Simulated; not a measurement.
# Ta2Si: other elements on the same sites, part 4 of 4

The structure type of Ta2Si is kept and its elements are changed: Si → Sn, Ta → V; Ta → W. Wanted are volume, gap and formation energy of each.

DFT PBEsol, scalar-relativistic, plane waves, PAW.

### Step 8. The relaxation (SiW2)

input.yaml reads:

```yaml
crystal:
  lattice:
    - [-2.99347906, 2.99347906, 2.4583897815]
    - [2.99347906, -2.99347906, 2.4583897815]
    - [2.99347906, 2.99347906, -2.4583897815]
  atoms:
    - { symbol: W, position: [0.6630661939, 0.8369338061, 0.5] }
    - { symbol: W, position: [0.8369338061, 0.3369338061, 0.1738676123] }
    - { symbol: W, position: [0.3369338061, 0.1630661939, 0.5] }
    - { symbol: W, position: [0.1630661939, 0.6630661939, 0.8261323877] }
    - { symbol: Si, position: [0.25, 0.25, 0.0] }
    - { symbol: Si, position: [0.75, 0.75, 0.0] }
basis:
  ecutwfc: 420
kpoints:
  mp_grid: { grid: [10, 10, 10] }
hamiltonian:
  xc: pbesol
scf:
  occupations: { method: gaussian, width: 0.1 }
output:
  forces: true
  stress: true
  eigenvalues: true
relax:
  adjacent_minimum: "off"
  f_tol: 0.01
  max_steps: 60
  cell: { stress_tol: 0.1 }
```

Started as:

```sh
$ dft run input.yaml --threads 1 --pin off --max-ram 2560MiB --backend cpu --events-out ev --progress --plain --runs-dir out
```

The log of the run:

```text
Warning: RAYON_NUM_THREADS=1 ignored (pool sized by the plan → 1); use --threads N
Engine: dft, x86_64-unknown-linux-gnu
Pseudopotentials: kind: paw
Pseudopotential: W, paw, valence charge 14, recommended cutoff 420 eV (normal), W.paw
Pseudopotential: Si, paw, valence charge 4, recommended cutoff 420 eV (normal), Si.paw
Functional definition: PBEsol
  exchange = pbesol_x
  correlation = pbesol_c
Crystal: 6 atoms, lattice volume = 88.118 Å³
Basis set: ecut = 420 eV, 1721 PW (Γ), exchange–correlation on 72×72×72 points (8 copies of the dense FFT grid, shifted against one another)
Bands: 39, of which v1, the nominal top of the filled ones, is band 32 counted from 1 (31 counted from 0)
Symmetry: 16 space group operations
Space group: I4/mcm (ITA 140), of the structure as read, at distance tolerance 4.4e-5 Å
k-points: 102 of 1000
Non-local potential: W, projectors of the file, l = 0: 3, l = 1: 2, l = 2: 2, l = 3: 1
Non-local potential: Si, projectors of the file, l = 0: 2, l = 1: 2, l = 2: 2
PAW form: soft (Blöchl's): semilocal exchange-correlation on the pseudo side does not see the compensation charge
PAW frozen core: W, regenerated for the run's functional, and the local potential with it (the file was generated under x = pbe(κ = 0.804, μ = 0.2195149727645171), c = pbe(β = 0.06672455060314922))
PAW frozen core: Si, regenerated for the run's functional, and the local potential with it (the file was generated under x = pbe(κ = 0.804, μ = 0.2195149727645171), c = pbe(β = 0.06672455060314922))
PAW one-centre angular grid: W, 590 points (default); XC on 64 Gauss nodes
PAW one-centre angular grid: Si, 110 points (default); XC on 64 Gauss nodes
Initial density: superposition of atomic densities (neutral atoms: chi_scale 0, normalization atom), corrected by the library's trained network
Initial wavefunctions: pseudopotential atomic-orbital guess
Functional: x = pbesol(κ = 0.804, μ = 0.12345679012345678), c = pbesol(β = 0.046)
SCF iter   1: F=—  HF=-42270.306584 eV  |F-HF|=—  |Δ(HF+E_count)|=         —  Δρ=5.05e-3  dr2=2.30e-2  ethr=1.77e-3  ⟨swp⟩=5.6  Hψ=16428  notcnv=0
preconditioner: auto → Kerker (q_TF=auto, 2.587 Å⁻¹)  [metal: Δε(μ)=0.010 eV  Ē_g=5.974 eV  σ=0.100 eV  W_gap=0.06  n_scr=18 (ndim 8)  ℏωp=22.4 eV  f_vac=0.000  D(μ)=3.09/eV (n_scr^D=16)]
SCF iter   2: F=—  HF=-42270.301755 eV  |F-HF|=—  |Δ(HF+E_count)|=   4.83e-3  Δρ=2.80e-3  dr2=6.91e-3  ethr=3.59e-5  ⟨swp⟩=1.3  Hψ=4854  notcnv=0
SCF iter   3: F=—  HF=-42270.299950 eV  |F-HF|=—  |Δ(HF+E_count)|=   1.80e-3  Δρ=2.95e-4  dr2=1.60e-4  ethr=1.08e-5  ⟨swp⟩=2.0  Hψ=5085  notcnv=0
SCF iter   4: F=—  HF=-42270.299914 eV  |F-HF|=—  |Δ(HF+E_count)|=   3.58e-5  Δρ=8.49e-5  dr2=8.82e-6  ethr=2.49e-7  ⟨swp⟩=2.0  Hψ=5456  notcnv=0
SCF iter   5: F=—  HF=-42270.299914 eV  |F-HF|=—  |Δ(HF+E_count)|=   1.78e-7  Δρ=1.33e-5  dr2=2.04e-7  ethr=1.38e-8  ⟨swp⟩=2.0  Hψ=5484  notcnv=0
SCF iter   6: F=-42270.299914 eV  HF=-42270.299914 eV  |F-HF|=6.40e-9  |Δ(HF+E_count)|=   4.23e-8  Δρ=2.65e-6  dr2=9.83e-9  ethr=1.56e-10  ⟨swp⟩=9.8  Hψ=16542  notcnv=0
SCF 1 converged in 6 iterations: F = -42270.299914 eV  dr2 = 9.83e-9
relax step   1: F+E_penalty+E_count = -42270.29991419 eV  Δ(F+E_penalty+E_count) = +0.000e0 eV  max|allowed force component| = 3.491e-1 eV/Å  Δτ_max = 0.0000 Å  P = -7.087 GPa  Ω = 88.118 Å³  (6 SCF iters, dr2 threshold 1.00e-7 eV, accepted)
Crystal: 6 atoms, lattice volume = 82.111 Å³
Basis set: ecut = 420 eV, 1569 PW (Γ), exchange–correlation on 72×72×72 points (8 copies of the dense FFT grid, shifted against one another)
Initial density: handed on by an earlier stage of this run
Initial wavefunctions: those handed on with the density
iter 1 solved again at ethr=2.65e-4 eV; its pass at ethr=3.10e-3 eV (dr2=1.70e-1 eV) is discarded
SCF iter   1: F=—  HF=-42270.058891 eV  |F-HF|=—  |Δ(HF+E_count)|=         —  Δρ=1.45e-2  dr2=1.71e-1  ethr=2.65e-4  ⟨swp⟩=1.0  Hψ=22170  notcnv=0
preconditioner: auto → Kerker (q_TF=auto, 2.617 Å⁻¹)  [metal: Δε(μ)=0.012 eV  Ē_g=6.380 eV  σ=0.100 eV  W_gap=0.07  n_scr=18 (ndim 8)  ℏωp=23.2 eV  f_vac=0.000  D(μ)=3.96/eV (n_scr^D=34)]
SCF iter   2: F=—  HF=-42270.028768 eV  |F-HF|=—  |Δ(HF+E_count)|=   3.01e-2  Δρ=8.37e-3  dr2=6.00e-2  ethr=2.65e-4  ⟨swp⟩=1.0  Hψ=3979  notcnv=0
SCF iter   3: F=—  HF=-42270.011967 eV  |F-HF|=—  |Δ(HF+E_count)|=   1.68e-2  Δρ=8.43e-4  dr2=4.83e-4  ethr=9.37e-5  ⟨swp⟩=2.0  Hψ=5293  notcnv=0
SCF iter   4: F=—  HF=-42270.011838 eV  |F-HF|=—  |Δ(HF+E_count)|=   1.29e-4  Δρ=1.02e-4  dr2=8.82e-6  ethr=7.55e-7  ⟨swp⟩=2.0  Hψ=6009  notcnv=0
iter 5 did not close the SCF: its close was put off for the readings that it lacked (scf_convergence_deferred on its scf_iter line)
SCF iter   5: F=-42270.011837 eV  HF=-42270.011837 eV  |F-HF|=1.45e-7  |Δ(HF+E_count)|=   8.28e-7  Δρ=2.44e-5  dr2=3.47e-7  ethr=1.38e-8  ⟨swp⟩=2.0  Hψ=6780  notcnv=0
SCF iter   6: F=-42270.011837 eV  HF=-42270.011837 eV  |F-HF|=1.85e-9  |Δ(HF+E_count)|=   9.71e-8  Δρ=2.94e-6  dr2=5.04e-9  ethr=5.42e-10  ⟨swp⟩=4.6  Hψ=15884  notcnv=0
SCF 2 converged in 6 iterations: F = -42270.011837 eV  dr2 = 5.04e-9
relax step   2: F+E_penalty+E_count = -42270.01183711 eV  Δ(F+E_penalty+E_count) = +2.881e-1 eV  max|allowed force component| = 1.123e0 eV/Å  Δτ_max = 0.0944 Å  P = +16.230 GPa  Ω = 82.111 Å³  energy of the carried Pulay correction = +2.089e-3 eV  (6 SCF iters, dr2 threshold 6.00e-7 eV, rejected (line search))
Crystal: 6 atoms, lattice volume = 86.268 Å³
Basis set: ecut = 420 eV, 1709 PW (Γ), exchange–correlation on 72×72×72 points (8 copies of the dense FFT grid, shifted against one another)
iter 1 solved again at ethr=1.74e-4 eV; its pass at ethr=3.10e-3 eV (dr2=1.12e-1 eV) is discarded
SCF iter   1: F=—  HF=-42270.413316 eV  |F-HF|=—  |Δ(HF+E_count)|=         —  Δρ=1.11e-2  dr2=1.11e-1  ethr=1.74e-4  ⟨swp⟩=1.0  Hψ=20260  notcnv=0
preconditioner: auto → Kerker (q_TF=auto, 2.596 Å⁻¹)  [metal: Δε(μ)=0.007 eV  Ē_g=6.116 eV  σ=0.100 eV  W_gap=0.04  n_scr=18 (ndim 8)  ℏωp=22.6 eV  f_vac=0.000  D(μ)=3.23/eV (n_scr^D=18)]
SCF iter   2: F=—  HF=-42270.394383 eV  |F-HF|=—  |Δ(HF+E_count)|=   1.89e-2  Δρ=6.36e-3  dr2=3.84e-2  ethr=1.74e-4  ⟨swp⟩=1.0  Hψ=3981  notcnv=0
SCF iter   3: F=—  HF=-42270.384143 eV  |F-HF|=—  |Δ(HF+E_count)|=   1.02e-2  Δρ=6.85e-4  dr2=4.47e-4  ethr=5.99e-5  ⟨swp⟩=2.0  Hψ=5258  notcnv=0
SCF iter   4: F=—  HF=-42270.384025 eV  |F-HF|=—  |Δ(HF+E_count)|=   1.18e-4  Δρ=1.05e-4  dr2=5.90e-6  ethr=6.98e-7  ⟨swp⟩=2.0  Hψ=5879  notcnv=0
SCF iter   5: F=—  HF=-42270.384022 eV  |F-HF|=—  |Δ(HF+E_count)|=   3.30e-6  Δρ=2.33e-5  dr2=4.47e-7  ethr=9.22e-9  ⟨swp⟩=2.1  Hψ=6469  notcnv=0
SCF iter   6: F=—  HF=-42270.384022 eV  |F-HF|=—  |Δ(HF+E_count)|=   1.34e-7  Δρ=3.23e-6  dr2=6.49e-9  ethr=6.98e-10  ⟨swp⟩=2.0  Hψ=5374  notcnv=0
SCF iter   7: F=-42270.384022 eV  HF=-42270.384022 eV  |F-HF|=4.37e-11  |Δ(HF+E_count)|=   1.48e-9  Δρ=5.15e-7  dr2=1.30e-10  ethr=1.00e-12  ⟨swp⟩=6.7  Hψ=18329  notcnv=0
the search or the solves at the SCF's close seem to have found levels that the self-consistency loop had missed (the run counts 3). By its estimate they hold under 1e-12 electrons; where the run keeps them, the occupations were computed again with them
SCF 3 converged in 7 iterations: F = -42270.384022 eV  dr2 = 1.30e-10
relax step   3: F+E_penalty+E_count = -42270.38402164 eV  Δ(F+E_penalty+E_count) = -8.411e-2 eV  max|allowed force component| = 9.698e-2 eV/Å  Δτ_max = 0.0246 Å  P = -1.415 GPa  Ω = 86.268 Å³  energy of the carried Pulay correction = +6.278e-4 eV  (7 SCF iters, accepted)
Crystal: 6 atoms, lattice volume = 85.859 Å³
Basis set: ecut = 420 eV, 1653 PW (Γ), exchange–correlation on 72×72×72 points (8 copies of the dense FFT grid, shifted against one another)
iter 1 solved again at ethr=1.92e-6 eV; its pass at ethr=3.10e-3 eV (dr2=1.23e-3 eV) is discarded
SCF iter   1: F=—  HF=-42270.388652 eV  |F-HF|=—  |Δ(HF+E_count)|=         —  Δρ=1.13e-3  dr2=1.15e-3  ethr=1.92e-6  ⟨swp⟩=2.1  Hψ=17788  notcnv=0
preconditioner: auto → Kerker (q_TF=auto, 2.598 Å⁻¹)  [metal: Δε(μ)=0.006 eV  Ē_g=6.122 eV  σ=0.100 eV  W_gap=0.04  n_scr=18 (ndim 8)  ℏωp=22.7 eV  f_vac=0.000  D(μ)=3.24/eV (n_scr^D=18)]
SCF iter   2: F=—  HF=-42270.388452 eV  |F-HF|=—  |Δ(HF+E_count)|=   2.00e-4  Δρ=6.54e-4  dr2=4.13e-4  ethr=1.80e-6  ⟨swp⟩=1.0  Hψ=3980  notcnv=0
SCF iter   3: F=—  HF=-42270.388336 eV  |F-HF|=—  |Δ(HF+E_count)|=   1.15e-4  Δρ=7.07e-5  dr2=5.19e-6  ethr=6.45e-7  ⟨swp⟩=2.0  Hψ=5220  notcnv=0
iter 4 did not close the SCF: its close was put off for the readings that it lacked (scf_convergence_deferred on its scf_iter line)
SCF iter   4: F=-42270.388334 eV  HF=-42270.388334 eV  |F-HF|=2.82e-8  |Δ(HF+E_count)|=   1.87e-6  Δρ=1.30e-5  dr2=8.79e-8  ethr=8.10e-9  ⟨swp⟩=2.0  Hψ=5450  notcnv=0
iter 5 did not close the SCF: its close was put off for the readings that it lacked (scf_convergence_deferred on its scf_iter line)
SCF iter   5: F=-42270.388334 eV  HF=-42270.388334 eV  |F-HF|=2.58e-9  |Δ(HF+E_count)|=   1.80e-8  Δρ=2.42e-6  dr2=5.06e-9  ethr=1.37e-10  ⟨swp⟩=2.0  Hψ=5930  notcnv=0
SCF iter   6: F=-42270.388334 eV  HF=-42270.388334 eV  |F-HF|=2.91e-11  |Δ(HF+E_count)|=   1.59e-9  Δρ=3.38e-7  dr2=6.26e-11  ethr=7.90e-12  ⟨swp⟩=1.2  Hψ=10446  notcnv=0
the search or the solves at the SCF's close seem to have found levels that the self-consistency loop had missed (the run counts 1). By its estimate they hold under 1e-12 electrons; where the run keeps them, the occupations were computed again with them
SCF 4 converged in 6 iterations: F = -42270.388334 eV  dr2 = 6.26e-11
relax step   4: F+E_penalty+E_count = -42270.38833438 eV  Δ(F+E_penalty+E_count) = -4.313e-3 eV  max|allowed force component| = 6.169e-3 eV/Å  Δτ_max = 0.0078 Å  P = -0.023 GPa  Ω = 85.859 Å³  energy of the carried Pulay correction = +7.685e-4 eV  (6 SCF iters, dr2 threshold 6.00e-7 eV, accepted)
Initial wavefunctions: pseudopotential atomic-orbital guess (no wavefunctions were taken with the density)
iter 1 solved again at ethr=1.64e-7 eV; its pass at ethr=3.10e-3 eV (dr2=1.05e-4 eV) is discarded
SCF iter   1: F=—  HF=-42270.387577 eV  |F-HF|=—  |Δ(HF+E_count)|=         —  Δρ=5.67e-5  dr2=3.92e-7  ethr=1.64e-7  ⟨swp⟩=3.2  Hψ=26234  notcnv=0
preconditioner: auto → Kerker (q_TF=auto, 2.598 Å⁻¹)  [metal: Δε(μ)=0.006 eV  Ē_g=6.123 eV  σ=0.100 eV  W_gap=0.03  n_scr=18 (ndim 8)  ℏωp=22.7 eV  f_vac=0.000  D(μ)=3.24/eV (n_scr^D=18)]
SCF iter   2: F=—  HF=-42270.387577 eV  |F-HF|=—  |Δ(HF+E_count)|=   2.14e-7  Δρ=2.98e-5  dr2=1.05e-7  ethr=6.12e-10  ⟨swp⟩=2.1  Hψ=7075  notcnv=0
SCF iter   3: F=—  HF=-42270.387577 eV  |F-HF|=—  |Δ(HF+E_count)|=   9.30e-9  Δρ=1.38e-6  dr2=4.47e-10  ethr=1.64e-10  ⟨swp⟩=3.0  Hψ=7268  notcnv=0
iter 4 did not close the SCF: its close was put off for the readings that it lacked (scf_convergence_deferred on its scf_iter line)
SCF iter   4: F=-42270.387577 eV  HF=-42270.387577 eV  |F-HF|=0.00e0  |Δ(HF+E_count)|=  1.46e-11  Δρ=2.08e-7  dr2=2.49e-11  ethr=1.00e-12  ⟨swp⟩=1.7  Hψ=4222  notcnv=0
iter 5 did not close the SCF: its close was put off for the readings that it lacked (scf_convergence_deferred on its scf_iter line)
SCF iter   5: F=-42270.387577 eV  HF=-42270.387577 eV  |F-HF|=1.46e-11  |Δ(HF+E_count)|=  2.91e-11  Δρ=1.81e-8  dr2=1.09e-13  ethr=1.00e-12  ⟨swp⟩=1.0  Hψ=3978  notcnv=0
iter 6 did not close the SCF: its close was put off for the readings that it lacked (scf_convergence_deferred on its scf_iter line)
SCF iter   6: F=-42270.387577 eV  HF=-42270.387577 eV  |F-HF|=2.91e-11  |Δ(HF+E_count)|=  2.91e-11  Δρ=4.77e-9  dr2=2.27e-14  ethr=1.00e-12  ⟨swp⟩=1.0  Hψ=3978  notcnv=0
iter 7 did not close the SCF: its close was put off for the readings that it lacked (scf_convergence_deferred on its scf_iter line)
SCF iter   7: F=-42270.387577 eV  HF=-42270.387577 eV  |F-HF|=7.28e-12  |Δ(HF+E_count)|=  2.91e-11  Δρ=9.48e-10  dr2=1.09e-15  ethr=1.00e-12  ⟨swp⟩=1.0  Hψ=3978  notcnv=0
SCF iter   8: F=-42270.387577 eV  HF=-42270.387577 eV  |F-HF|=0.00e0  |Δ(HF+E_count)|=  2.91e-11  Δρ=3.28e-10  dr2=1.73e-16  ethr=1.00e-12  ⟨swp⟩=1.1  Hψ=8460  notcnv=0
SCF 5 converged in 8 iterations: F = -42270.387577 eV  dr2 = 1.73e-16
relax step   5: F+E_penalty+E_count = -42270.38757654 eV  Δ(F+E_penalty+E_count) = +7.578e-4 eV  max|allowed force component| = 6.158e-3 eV/Å  Δτ_max = 0.0000 Å  P = -0.027 GPa  Ω = 85.859 Å³  stress off target by 7.06e-2 GPa  SCF on the basis re-selected at this cell (its energy is not comparable with the rows above)  (8 SCF iters)
basis re-selected at this cell: Δ(F+E_penalty+E_count) = +7.578e-4 eV, ΔP = -0.003 GPa vs the last step (what re-selecting the basis moved, of the pressure what is left beyond the Pulay correction that the steps carried, after the strain that the cell walked since its last selection, with what the two solves' SCF thresholds leave and, on support functions, any second-order correction that the steps lacked; it is no measure of the basis error at this ecutwfc). This SCF's stress stands 7.06e-2 GPa from its target on what of the cell is left free (relax.cell.stress_tol is 1.00e-1 GPa) and its largest allowed force component is 6.16e-3 eV/Å (relax.f_tol is 1.00e-2 eV/Å): within both
SCF converged after 8 iterations
Free energy (F): -42270.387577 eV
Harris-Foulkes:  -42270.387577 eV  (|F-HF|=0.00e0)
Internal energy: -42270.371363 eV  (E = F + TS)
E sigma→0 (E₀):  -42270.379470 eV
Entropy (-TS):   -0.016214 eV (-2.702 meV/atom)
Fermi energy:    20.194008 eV
--- Per-component energies (eV) ---
  E_band       = -350.698366
  E_kinetic    = 1899.031180
  E_local      = -2869.059431  (includes V_loc(G=0)·N_el)
  E_nonlocal   = 64.135896
  E_hartree    = 1063.985282
  E_xc         = -1177.333271
  E_vxc        = -1057.431054  (∫ρ·V_xc dr)
  E_paw        = -34743.384572  (= ΣΔE_a)
  E_vpaw       = -515.345269  (= ΣTr[D̂ρ^β])
  E_aug_tail   = -0.000251  (compensation charges beyond the density's cutoff)
  E_ewald      = -6508.696485
  E_core_change = 0.950290  (= ΣΔE_core)
  E_smearing   = -0.016214  (= −TS)
  E_closure    = 0.000000  (closes the sum)
  Σ components = -42270.387577   (vs F -42270.387577, Δ=0.00e0)
--- Forces (eV/Å), atoms counted from 1 ---
  atom   1  W      0.00615836    -0.00615836     0.00000000
  atom   2  W      0.00615836     0.00615836     0.00000000
  atom   3  W     -0.00615836     0.00615836     0.00000000
  atom   4  W     -0.00615836    -0.00615836     0.00000000
  atom   5  Si    -0.00000000     0.00000000     0.00000000
  atom   6  Si    -0.00000000     0.00000000     0.00000000
  max |Σ_I F_I| component: 4.51e-17 eV/Å
--- Stress (GPa, compression-positive) ---
       -0.004622       0.000000       0.000000
        0.000000      -0.004622       0.000000
        0.000000       0.000000      -0.070576
  P = ⅓ Tr σ = -0.0266 GPa (-0.266 kbar)
--- Band table (eV; the first three rows and the last of 102) ---
  k-point 0: bands = ["-53.7552", "-53.7113", "-53.6612", "-53.6612", "-18.2236", "-18.2210", "-18.2210", "-18.1513", "-18.1465", "-18.1465", "-18.1134", "-18.0171", "-17.9538", "-17.6588", "-17.4996", "-17.4996", "7.1896", "12.0071", "14.5600", "14.5957", "15.0008", "15.0008", "16.6218", "16.6589", "16.6589", "16.7135", "16.7135", "17.1239", "19.2788", "19.6225", "19.8756", "20.3145", "20.3145", "20.8379", "20.8379", "20.9605", "23.4082", "23.4275", "25.0315"]
  k-point 1: bands = ["-53.7536", "-53.7111", "-53.6630", "-53.6612", "-18.2529", "-18.2217", "-18.1992", "-18.1644", "-18.1467", "-18.1308", "-18.1058", "-18.0233", "-17.9325", "-17.6619", "-17.5143", "-17.5002", "7.2837", "12.0679", "14.0954", "14.2754", "15.3086", "15.4839", "16.3665", "16.5627", "16.6248", "16.6348", "16.8448", "17.1597", "19.3309", "19.3886", "19.8379", "20.0376", "20.1794", "20.8920", "21.2322", "21.3011", "23.4349", "23.6156", "24.7845"]
  k-point 2: bands = ["-53.7493", "-53.7103", "-53.6681", "-53.6612", "-18.2685", "-18.2199", "-18.2008", "-18.1915", "-18.1473", "-18.0912", "-18.0893", "-18.0378", "-17.8858", "-17.6712", "-17.5526", "-17.5017", "7.5504", "12.2403", "13.4466", "13.9029", "15.5439", "15.7215", "16.3699", "16.4898", "16.5553", "16.5671", "16.9334", "17.0527", "19.2156", "19.4497", "19.6443", "19.7231", "19.8288", "21.2006", "21.6250", "22.0745", "23.5119", "23.5734", "24.3945"]
  k-point 101: bands = ["-53.7038", "-53.6978", "-53.6937", "-53.6937", "-18.3980", "-18.3226", "-18.2210", "-18.1372", "-18.1372", "-18.0150", "-17.9604", "-17.9188", "-17.7442", "-17.7442", "-17.6364", "-17.6364", "9.5293", "12.0567", "13.0042", "13.0042", "13.9911", "15.6407", "15.6407", "15.9368", "16.9709", "17.5870", "17.9261", "18.0539", "18.1651", "18.1651", "19.0008", "19.1146", "19.8168", "19.8168", "21.8794", "22.4550", "22.7973", "22.7973", "23.0556"]
--- Relaxed structure (4 steps of the walk, 3 accepted, 1 SCFs on fresh bases) ---
  F+E_penalty+E_count = -42270.38757654 eV   max|allowed force component| = 6.158e-3 eV/Å   (the final SCF, on the basis selected at the relaxed cell)
  cell:  # Å, volume = 85.8592 Å³
    - [-2.9645828057167023, 2.9645828057167023, 2.442304932837387]
    - [2.9645828057167023, -2.9645828057167023, 2.442304932837387]
    - [2.9645828057167023, 2.9645828057167023, -2.442304932837387]
  atoms:
    - { symbol: W, position: [0.6592379860995936, 0.8407620139004064, 0.5] }
    - { symbol: W, position: [0.8407620139004064, 0.3407620139004065, 0.1815240278008129] }
    - { symbol: W, position: [0.34076201390040645, 0.1592379860995935, 0.49999999999999994] }
    - { symbol: W, position: [0.15923798609959355, 0.6592379860995935, 0.818475972199187] }
    - { symbol: Si, position: [0.25, 0.25, 4.1047972526998014e-19] }
    - { symbol: Si, position: [0.75, 0.75, 4.1047972526998014e-19] }
```

Run time: 45 s. Hardware: 1 thread of Intel Xeon 6975P-C (Granite Rapids), shared host; peak memory 0.6 GiB.

Step by step:

| step | E - E(step 1) (eV/cell) | largest force component (eV/Å) | pressure (GPa) | volume (Å³) |
| --- | --- | --- | --- | --- |
| 1 | 0.0000 | 0.3491 | -7.09 | 88.12 |
| 2 | 0.2881 | 1.1230 | 16.23 | 82.11 |
| 3 | -0.0841 | 0.0970 | -1.42 | 86.27 |
| 4 | -0.0884 | 0.0062 | -0.02 | 85.86 |
| 5 | -0.0877 | 0.0062 | -0.03 | 85.86 |

Step 1 is the start. Step 5 repeats the geometry before it on a plane-wave basis chosen anew for that cell, so its energy need not be comparable with the rows above. Step 2 was tried and not accepted.

Lengths and angles in the start's conventional setting:

|  | before | after | change |
| --- | --- | --- | --- |
| a (Å) | 5.987 | 5.929 | -1.0 % |
| b (Å) | 5.987 | 5.929 | -1.0 % |
| c (Å) | 4.917 | 4.885 | -0.7 % |
| volume (Å³/atom) | 14.69 | 14.31 | -2.6 % |
| shortest distance (Å) | 2.458 | 2.442 | -0.7 % |
| space group (0.01 Å) | I4/mcm | I4/mcm | same |

The run keeps the 16 symmetry operations of the start, so it could not have lowered the symmetry.

### Step 9. Comparison

```tsv
swap	formula	volume (Å³/atom)	a (Å)	b (Å)	c (Å)	gap (eV)	space group	ΔH_f (eV/atom)
none	Ta2Si	15.82	5.018	5.018	5.018	metal	I4/mcm (140)	-0.607
Si → Sn, Ta → V	V2Sn	16.54	5.060	5.060	5.060	metal	I4/mcm (140)	0.273
Ta → W	SiW2	14.31	4.852	4.852	4.852	metal	I4/mcm (140)	-0.188
```

Lengths are those of the computed cell. ΔH_f is taken against the elements in their standard states, computed with the same functional; temperature and zero-point motion are left out.

### Step 10. Summary of results

The summary covers parts 1 to 4.

| quantity | value |
| --- | --- |
| Si → Sn, Ta → V (V2Sn) | 16.54 Å³/atom, gap none (metal), ΔH_f +0.27 eV/atom |
| Ta → W (SiW2) | 14.31 Å³/atom, gap none (metal), ΔH_f -0.19 eV/atom |

The volume per atom runs from -9.5 % (SiW2) to +4.6 % (V2Sn) against the relaxed parent. All of them are metals at this level. Ta2Si has the lowest formation energy in this structure (-0.61 eV/atom). V2Sn lies above the elements, so it would not form from them in this structure. A negative value alone does not show stability: other structures and competing compounds were not computed. Starting moments were lost in some runs. The runs treat Ta, W without spin-orbit coupling.
